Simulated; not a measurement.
# C₂H₁₀AlClO₄Ti: search for a transition state

Is there a first-order saddle for this four-centre ligand exchange, which should form Al1–O6, C2–H5 and break Al1–C2, H5–O6, and which two structures does it connect?

The runs use an electronic-structure code, Gaussian basis; PBE0-D4, def2-SVP first, then def2-TZVP.

**1. The system as given**

The guess: 19 atoms, charge 0, spin multiplicity 1.

Atoms are counted from 1 here; the program's logs count them from 0.

Bond lengths: Al1–C2 2.226 Å, Al1–C3 1.980 Å, Al1–Cl4 2.338 Å, Al1–H5 1.884 Å, Al1–O6 1.987 Å, Al1–Ti7 2.672 Å, Al1–O10 1.795 Å, C2–H11 1.093 Å, C2–H12 1.094 Å, C2–H13 1.092 Å, C3–H14 1.089 Å, C3–H15 1.086 Å, C3–H16 1.089 Å, Cl4–Ti7 2.271 Å, H5–O6 1.168 Å, O6–Ti7 1.752 Å, Ti7–O8 1.731 Å, Ti7–O9 1.710 Å and more. Angles: C2–Al1–C3 98.0°, C2–Al1–Cl4 92.1°, C2–Al1–H5 42.5°, C2–Al1–O6 77.4°, C2–Al1–Ti7 103.4°, C2–Al1–O10 158.0°, C3–Al1–Cl4 116.6°, C3–Al1–H5 136.9°, C3–Al1–O6 157.9°, C3–Al1–Ti7 156.4°, C3–Al1–O10 103.2°, Cl4–Al1–H5 86.9°, Cl4–Al1–O6 85.3°, Cl4–Al1–Ti7 53.4°, Cl4–Al1–O10 83.6°, H5–Al1–O6 35.0°, H5–Al1–Ti7 66.7°, H5–Al1–O10 115.6° and more.

Coordinates:

```
atom    x (Å)    y (Å)    z (Å)
 Al1   0.1190  -0.7156  -0.1354
  C2   2.2167  -0.2533   0.4502
  C3   0.2495  -2.6906  -0.0924
 Cl4  -0.7337   0.3196   1.7800
  H5   1.3097   0.7383  -0.2668
  O6   0.3634   1.1314  -0.8265
 Ti7  -1.0965   1.6609  -0.0162
  O8  -0.6281   3.1214   0.7857
  O9  -2.6179   2.1172  -0.6506
 O10  -1.5314  -0.4281  -0.7801
 H11   2.8419   0.6138   0.6791
 H12   2.1388  -0.8133   1.3864
 H13   2.7858  -0.8809  -0.2380
 H14   0.7392  -3.0560  -0.9934
 H15   0.8579  -3.0302   0.7405
 H16  -0.7065  -3.2077  -0.0212
 H17  -0.9044   4.0412   0.7610
 H18  -3.1690   2.2973  -1.4132
 H19  -2.2345  -0.9654  -1.1491
```

Distances that are to change: Al1–O6 1.99 Å, C2–H5 1.52 Å, Al1–C2 2.23 Å, H5–O6 1.17 Å.

**2. Constrained relaxation of the guess**

hold/in.yaml

```yaml
crystal:
  periodic: [false, false, false]
  atoms:
    - {symbol: Al, position_ang: [0.119000, -0.715600, -0.135400]}
    - {symbol: C, position_ang: [2.216700, -0.253300, 0.450200]}
    - {symbol: C, position_ang: [0.249500, -2.690600, -0.092400]}
    - {symbol: Cl, position_ang: [-0.733700, 0.319600, 1.780000]}
    - {symbol: H, position_ang: [1.309700, 0.738300, -0.266800]}
    - {symbol: O, position_ang: [0.363400, 1.131400, -0.826500]}
    - {symbol: Ti, position_ang: [-1.096500, 1.660900, -0.016200]}
    - {symbol: O, position_ang: [-0.628100, 3.121400, 0.785700]}
    - {symbol: O, position_ang: [-2.617900, 2.117200, -0.650600]}
    - {symbol: O, position_ang: [-1.531400, -0.428100, -0.780100]}
    - {symbol: H, position_ang: [2.841900, 0.613800, 0.679100]}
    - {symbol: H, position_ang: [2.138800, -0.813300, 1.386400]}
    - {symbol: H, position_ang: [2.785800, -0.880900, -0.238000]}
    - {symbol: H, position_ang: [0.739200, -3.056000, -0.993400]}
    - {symbol: H, position_ang: [0.857900, -3.030200, 0.740500]}
    - {symbol: H, position_ang: [-0.706500, -3.207700, -0.021200]}
    - {symbol: H, position_ang: [-0.904400, 4.041200, 0.761000]}
    - {symbol: H, position_ang: [-3.169000, 2.297300, -1.413200]}
    - {symbol: H, position_ang: [-2.234500, -0.965400, -1.149100]}
basis:
  gaussian: {orbitals: def2-SVP}
hamiltonian: {xc: pbe0, dispersion: d4}
relax: {f_tol: 0.04, max_steps: 150, escape_saddle: false, constraints: [{distance: [0, 5]}, {distance: [1, 4]}, {distance: [0, 1]}, {distance: [4, 5]}]}
```

Run with:

```console
$ dft run in.yaml --threads 4 --pin off --events-out ev --progress --plain --max-ram 66560MiB --backend cuda --devices 0, --max-vram 37GiB
```

The program printed:

```text
Functional definition: PBE0
  name "PBE0"
  cite "Adamo & Barone, J. Chem. Phys. 110, 6158 (1999) doi:10.1063/1.478522"
  cite "Perdew, Burke & Ernzerhof, Phys. Rev. Lett. 77, 3865 (1996) doi:10.1103/PhysRevLett.77.3865"
  parent pbe
  parameter a = 0.25
  parameter kappa = 0.804
  parameter beta = 0.06672455060314922
  exchange = (1 - a)*pbe_x(kappa = kappa, mu = beta*pi^2/3) + a*exact_x
  correlation = pbe_c(beta = beta)
2178 factors; integrals over basis functions are off by at most 3.9e-4 eV
mean field evaluation 1: about -52601.5191 eV, gradient 1.1e2 eV
mean field evaluation 2: about -52340.3252 eV, gradient 4.0e2 eV
mean field evaluation 4: about -52623.2184 eV, gradient 4.0e1 eV
mean field evaluation 8: about -52626.3591 eV, gradient 3.7e-1 eV
mean field evaluation 16: about -52626.4201 eV, gradient 1.8e-3 eV
mean field -52626.42012723 eV, -1933.9852682071 hartree, gradient 5.1e-5 eV, S^2 0.000000; 0 other end points of the search recorded, 0 dependent functions left out
the calculation of the forces begins
reference -52626.42019841 eV, -1933.9852708226 hartree; 53, 53 occupied and 148, 148 virtual orbitals, 2178 factors
relax step   1: F+E_penalty+E_count = -52626.90843971 eV  Δ(F+E_penalty+E_count) = +0.000e0 eV  max|allowed force component| = 1.795e0 eV/Å  Δτ_max = 0.0000 Å  (33 SCF iters, accepted)
  distance Al 0 - O 5 held at 1.987149 Å   reaction = -7.2273e-1 eV/Å
  distance C 1 - H 4 held at 1.523157 Å   reaction = +1.0155e0 eV/Å
  distance Al 0 - C 1 held at 2.226431 Å   reaction = +8.2267e-2 eV/Å
  distance H 4 - O 5 held at 1.167594 Å   reaction = +9.1396e-1 eV/Å
these checks for a lower state are left out or cut short: starts, cluster_reference, orbital_swaps, neighbouring_geometries, increment
2178 factors; integrals over basis functions are off by at most 4.1e-4 eV
mean field -52626.81167583 eV, -1933.9996573528 hartree, gradient 1.3e-5 eV, S^2 0.000000; 0 other end points of the search recorded, 0 dependent functions left out
the calculation of the forces begins
reference -52626.81174771 eV, -1933.9996599942 hartree; 53, 53 occupied and 148, 148 virtual orbitals, 2178 factors
relax step   2: F+E_penalty+E_count = -52627.28938472 eV  Δ(F+E_penalty+E_count) = -3.809e-1 eV  max|allowed force component| = 7.044e-1 eV/Å  Δτ_max = 0.1786 Å  (37 SCF iters, accepted)
  distance Al 0 - O 5 held at 1.987149 Å   reaction = -3.6526e-1 eV/Å
  distance C 1 - H 4 held at 1.523157 Å   reaction = +6.4250e-1 eV/Å
  distance Al 0 - C 1 held at 2.226431 Å   reaction = +1.9060e-1 eV/Å
  distance H 4 - O 5 held at 1.167594 Å   reaction = +5.1219e-1 eV/Å
these checks for a lower state are left out or cut short: starts, cluster_reference, orbital_swaps, neighbouring_geometries, increment
2178 factors; integrals over basis functions are off by at most 4.0e-4 eV
mean field evaluation 32: about -52626.9179 eV, gradient 1.6e-3 eV
mean field -52626.91794304 eV, -1934.0035626004 hartree, gradient 2.1e-5 eV, S^2 0.000000; 0 other end points of the search recorded, 0 dependent functions left out
the calculation of the forces begins
reference -52626.91801488 eV, -1934.0035652406 hartree; 53, 53 occupied and 148, 148 virtual orbitals, 2178 factors
relax step   3: F+E_penalty+E_count = -52627.39269348 eV  Δ(F+E_penalty+E_count) = -1.033e-1 eV  max|allowed force component| = 1.061e0 eV/Å  Δτ_max = 0.1943 Å  (36 SCF iters, accepted)
[... from here on, the SCF cycles and remarks between the steps are left out ...]
relax step   4: F+E_penalty+E_count = -52627.44643311 eV  Δ(F+E_penalty+E_count) = -5.374e-2 eV  max|allowed force component| = 1.307e0 eV/Å  Δτ_max = 0.1940 Å  (36 SCF iters, accepted)
relax step   5: F+E_penalty+E_count = -52627.51371752 eV  Δ(F+E_penalty+E_count) = -6.728e-2 eV  max|allowed force component| = 5.217e-1 eV/Å  Δτ_max = 0.2000 Å  (43 SCF iters, accepted)
relax step   6: F+E_penalty+E_count = -52627.56062982 eV  Δ(F+E_penalty+E_count) = -4.691e-2 eV  max|allowed force component| = 7.612e-1 eV/Å  Δτ_max = 0.1656 Å  (37 SCF iters, accepted)
relax step   7: F+E_penalty+E_count = -52627.58802522 eV  Δ(F+E_penalty+E_count) = -2.740e-2 eV  max|allowed force component| = 7.301e-1 eV/Å  Δτ_max = 0.1441 Å  (36 SCF iters, accepted)
relax step   8: F+E_penalty+E_count = -52627.60963049 eV  Δ(F+E_penalty+E_count) = -2.161e-2 eV  max|allowed force component| = 4.531e-1 eV/Å  Δτ_max = 0.1999 Å  (37 SCF iters, accepted)
relax step   9: F+E_penalty+E_count = -52627.62898739 eV  Δ(F+E_penalty+E_count) = -1.936e-2 eV  max|allowed force component| = 1.684e-1 eV/Å  Δτ_max = 0.1174 Å  (37 SCF iters, accepted)
relax step  10: F+E_penalty+E_count = -52627.63660455 eV  Δ(F+E_penalty+E_count) = -7.617e-3 eV  max|allowed force component| = 1.252e-1 eV/Å  Δτ_max = 0.0816 Å  (37 SCF iters, accepted)
relax step  11: F+E_penalty+E_count = -52627.64211738 eV  Δ(F+E_penalty+E_count) = -5.513e-3 eV  max|allowed force component| = 1.637e-1 eV/Å  Δτ_max = 0.0903 Å  (37 SCF iters, accepted)
relax step  12: F+E_penalty+E_count = -52627.64867651 eV  Δ(F+E_penalty+E_count) = -6.559e-3 eV  max|allowed force component| = 2.405e-1 eV/Å  Δτ_max = 0.1080 Å  (36 SCF iters, accepted)
relax step  13: F+E_penalty+E_count = -52627.66607284 eV  Δ(F+E_penalty+E_count) = -1.740e-2 eV  max|allowed force component| = 3.694e-1 eV/Å  Δτ_max = 0.1903 Å  (37 SCF iters, accepted)
relax step  14: F+E_penalty+E_count = -52627.70293597 eV  Δ(F+E_penalty+E_count) = -3.686e-2 eV  max|allowed force component| = 4.783e-1 eV/Å  Δτ_max = 0.1947 Å  (37 SCF iters, accepted)
relax step  15: F+E_penalty+E_count = -52627.75943801 eV  Δ(F+E_penalty+E_count) = -5.650e-2 eV  max|allowed force component| = 7.051e-1 eV/Å  Δτ_max = 0.1901 Å  (37 SCF iters, accepted)
relax step  16: F+E_penalty+E_count = -52627.85119606 eV  Δ(F+E_penalty+E_count) = -9.176e-2 eV  max|allowed force component| = 8.307e-1 eV/Å  Δτ_max = 0.1946 Å  (37 SCF iters, accepted)
relax step  17: F+E_penalty+E_count = -52627.93720931 eV  Δ(F+E_penalty+E_count) = -8.601e-2 eV  max|allowed force component| = 1.063e0 eV/Å  Δτ_max = 0.1948 Å  (36 SCF iters, accepted)
relax step  18: F+E_penalty+E_count = -52628.02646617 eV  Δ(F+E_penalty+E_count) = -8.926e-2 eV  max|allowed force component| = 3.723e-1 eV/Å  Δτ_max = 0.2000 Å  (36 SCF iters, accepted)
relax step  19: F+E_penalty+E_count = -52628.04602907 eV  Δ(F+E_penalty+E_count) = -1.956e-2 eV  max|allowed force component| = 5.344e-1 eV/Å  Δτ_max = 0.1928 Å  (35 SCF iters, accepted)
relax step  20: F+E_penalty+E_count = -52628.07261871 eV  Δ(F+E_penalty+E_count) = -2.659e-2 eV  max|allowed force component| = 3.991e-1 eV/Å  Δτ_max = 0.1998 Å  (35 SCF iters, accepted)
relax step  21: F+E_penalty+E_count = -52628.07057443 eV  Δ(F+E_penalty+E_count) = +2.044e-3 eV  max|allowed force component| = 6.668e-1 eV/Å  Δτ_max = 0.1445 Å  (36 SCF iters, rejected (line search))
relax step  22: F+E_penalty+E_count = -52628.09153881 eV  Δ(F+E_penalty+E_count) = -1.892e-2 eV  max|allowed force component| = 5.002e-2 eV/Å  Δτ_max = 0.0699 Å  (35 SCF iters, accepted)
relax step  23: F+E_penalty+E_count = -52628.09509116 eV  Δ(F+E_penalty+E_count) = -3.552e-3 eV  max|allowed force component| = 4.875e-2 eV/Å  Δτ_max = 0.0513 Å  (36 SCF iters, accepted)
relax step  24: F+E_penalty+E_count = -52628.10002911 eV  Δ(F+E_penalty+E_count) = -4.938e-3 eV  max|allowed force component| = 3.939e-1 eV/Å  Δτ_max = 0.1460 Å  (34 SCF iters, accepted)
relax step  25: F+E_penalty+E_count = -52628.10258549 eV  Δ(F+E_penalty+E_count) = -2.556e-3 eV  max|allowed force component| = 1.570e-1 eV/Å  Δτ_max = 0.0521 Å  (36 SCF iters, accepted)
relax step  26: F+E_penalty+E_count = -52628.10289835 eV  Δ(F+E_penalty+E_count) = -3.129e-4 eV  max|allowed force component| = 1.405e-1 eV/Å  Δτ_max = 0.0721 Å  (36 SCF iters, accepted)
  distance Al 0 - O 5 held at 1.987149 Å   reaction = -1.3711e-2 eV/Å
  distance C 1 - H 4 held at 1.523157 Å   reaction = +9.3704e-1 eV/Å
  distance Al 0 - C 1 held at 2.226431 Å   reaction = +1.5907e-2 eV/Å
  distance H 4 - O 5 held at 1.167594 Å   reaction = -5.8608e-1 eV/Å
these checks for a lower state are left out or cut short: starts, cluster_reference, orbital_swaps, neighbouring_geometries, increment
2178 factors; integrals over basis functions are off by at most 5.9e-4 eV
mean field -52627.60755588 eV, -1934.0289054049 hartree, gradient 2.2e-5 eV, S^2 0.000000; 0 other end points of the search recorded, 0 dependent functions left out
the calculation of the forces begins
reference -52627.60762712 eV, -1934.0289080230 hartree; 53, 53 occupied and 148, 148 virtual orbitals, 2178 factors
relax step  27: F+E_penalty+E_count = -52628.10498711 eV  Δ(F+E_penalty+E_count) = -2.089e-3 eV  max|allowed force component| = 3.709e-2 eV/Å  Δτ_max = 0.0315 Å  (37 SCF iters, accepted)
  distance Al 0 - O 5 held at 1.987149 Å   reaction = -2.6287e-2 eV/Å
  distance C 1 - H 4 held at 1.523157 Å   reaction = +9.4915e-1 eV/Å
  distance Al 0 - C 1 held at 2.226431 Å   reaction = +2.1179e-2 eV/Å
  distance H 4 - O 5 held at 1.167594 Å   reaction = -5.4256e-1 eV/Å
2178 factors; integrals over basis functions are off by at most 5.9e-4 eV
mean field evaluation 224: about -52627.6076 eV, gradient 7.8e-5 eV
mean field -52627.60755588 eV, -1934.0289054049 hartree, gradient 2.2e-5 eV, S^2 0.000000; 1 other end points of the search recorded, 0 dependent functions left out
the calculation of the forces begins
reference -52627.60762712 eV, -1934.0289080230 hartree; 53, 53 occupied and 148, 148 virtual orbitals, 2178 factors
Total energy: -52628.10505835 eV, -1934.0471882836 hartree
Atom 0 at     0.230644    -0.664174     0.557546 Å, force     0.026843    -0.008488     0.014739 eV/Å
Atom 1 at     2.432375    -0.373653     0.399520 Å, force    -0.646524     0.629850    -0.306886 eV/Å
Atom 2 at     0.015327    -2.313299    -0.459888 Å, force    -0.004255     0.010398    -0.001055 eV/Å
Atom 3 at     0.025952    -0.524354     2.713879 Å, force     0.008851    -0.016723     0.001970 eV/Å
Atom 4 at     1.413570     0.643856    -0.097190 Å, force     1.125481    -0.839354     0.450864 eV/Å
Atom 5 at     0.368784     1.086379    -0.372636 Å, force    -0.470553     0.229295    -0.157019 eV/Å
Atom 6 at    -1.317657     1.619624    -0.354533 Å, force    -0.009434    -0.005936    -0.006751 eV/Å
Atom 7 at    -1.645293     3.018133     0.667890 Å, force    -0.000026     0.002661    -0.003022 eV/Å
Atom 8 at    -1.995859     1.801452    -1.975249 Å, force     0.025922    -0.005346    -0.012757 eV/Å
Atom 9 at    -1.776087    -0.014774     0.429197 Å, force    -0.037091    -0.013545     0.017644 eV/Å
Atom 10 at     3.116870     0.418370     0.746078 Å, force    -0.019993    -0.014287    -0.008984 eV/Å
Atom 11 at     2.421771    -1.114949     1.219088 Å, force    -0.007523     0.011364    -0.015728 eV/Å
Atom 12 at     2.856147    -0.856161    -0.494547 Å, force     0.005768     0.007333     0.013654 eV/Å
Atom 13 at     0.033830    -2.110652    -1.544795 Å, force    -0.003419    -0.006285     0.004260 eV/Å
Atom 14 at     0.828181    -3.027371    -0.251501 Å, force    -0.000785     0.006305     0.004108 eV/Å
Atom 15 at    -0.941551    -2.810445    -0.235002 Å, force     0.003995     0.006620    -0.003821 eV/Å
Atom 16 at    -2.082394     3.873189     0.618342 Å, force     0.002149    -0.008749    -0.003239 eV/Å
Atom 17 at    -1.793304     1.484424    -2.860881 Å, force    -0.012345     0.004073     0.027566 eV/Å
Atom 18 at    -2.191406    -0.135595     1.294682 Å, force     0.012940     0.010814    -0.015544 eV/Å
Dipole moment:    -0.542217     0.662539    -0.663615 e Å
```

Wall time 62 s (1 × a share of an NVIDIA H100 with 4 threads of AMD EPYC 7R13, shared host); peak host memory 1 GiB.

Relaxation path: (the energy doesn't fall at every step)

| step | energy from step 1 (eV) | largest force component (eV/Å) |
| --- | --- | --- |
| 1 | 0.0000 | 1.7947 |
| 2 | -0.3809 | 0.7044 |
| 3 | -0.4843 | 1.0606 |
| 4 | -0.5380 | 1.3070 |
| 5 | -0.6053 | 0.5217 |
| 6 | -0.6522 | 0.7612 |
| 7 | -0.6796 | 0.7301 |
| 8 | -0.7012 | 0.4531 |
| 9 | -0.7205 | 0.1684 |
| 10 | -0.7282 | 0.1252 |
| 11 | -0.7337 | 0.1637 |
| 12 | -0.7402 | 0.2405 |
| 13 | -0.7576 | 0.3694 |
| 14 | -0.7945 | 0.4783 |
| 15 | -0.8510 | 0.7051 |
| 16 | -0.9428 | 0.8307 |
| 17 | -1.0288 | 1.0630 |
| 18 | -1.1180 | 0.3723 |
| 19 | -1.1376 | 0.5343 |
| 20 | -1.1642 | 0.3991 |
| 21 | -1.1621 | 0.6668 |
| 22 | -1.1831 | 0.0500 |
| 23 | -1.1867 | 0.0488 |
| 24 | -1.1916 | 0.3939 |
| 25 | -1.1941 | 0.1570 |
| 26 | -1.1945 | 0.1405 |
| 27 | -1.1965 | 0.0371 |

Close pairs (by a distance rule), those that changed most:

| bond | before (Å) | after (Å) | change (Å) |
| --- | --- | --- | --- |
| Cl4–Ti7 | 2.271 | 3.977 | +1.706 |
| Ti7–O10 | 2.266 | 1.870 | -0.397 |
| Al1–O10 | 1.795 | 2.113 | +0.318 |
| Al1–Ti7 | 2.672 | 2.906 | +0.234 |
| Al1–Cl4 | 2.338 | 2.171 | -0.168 |
| Ti7–O9 | 1.710 | 1.766 | +0.056 |
| Ti7–O8 | 1.731 | 1.763 | +0.032 |
| Al1–C3 | 1.980 | 1.950 | -0.030 |

[end of part 1 of 2]
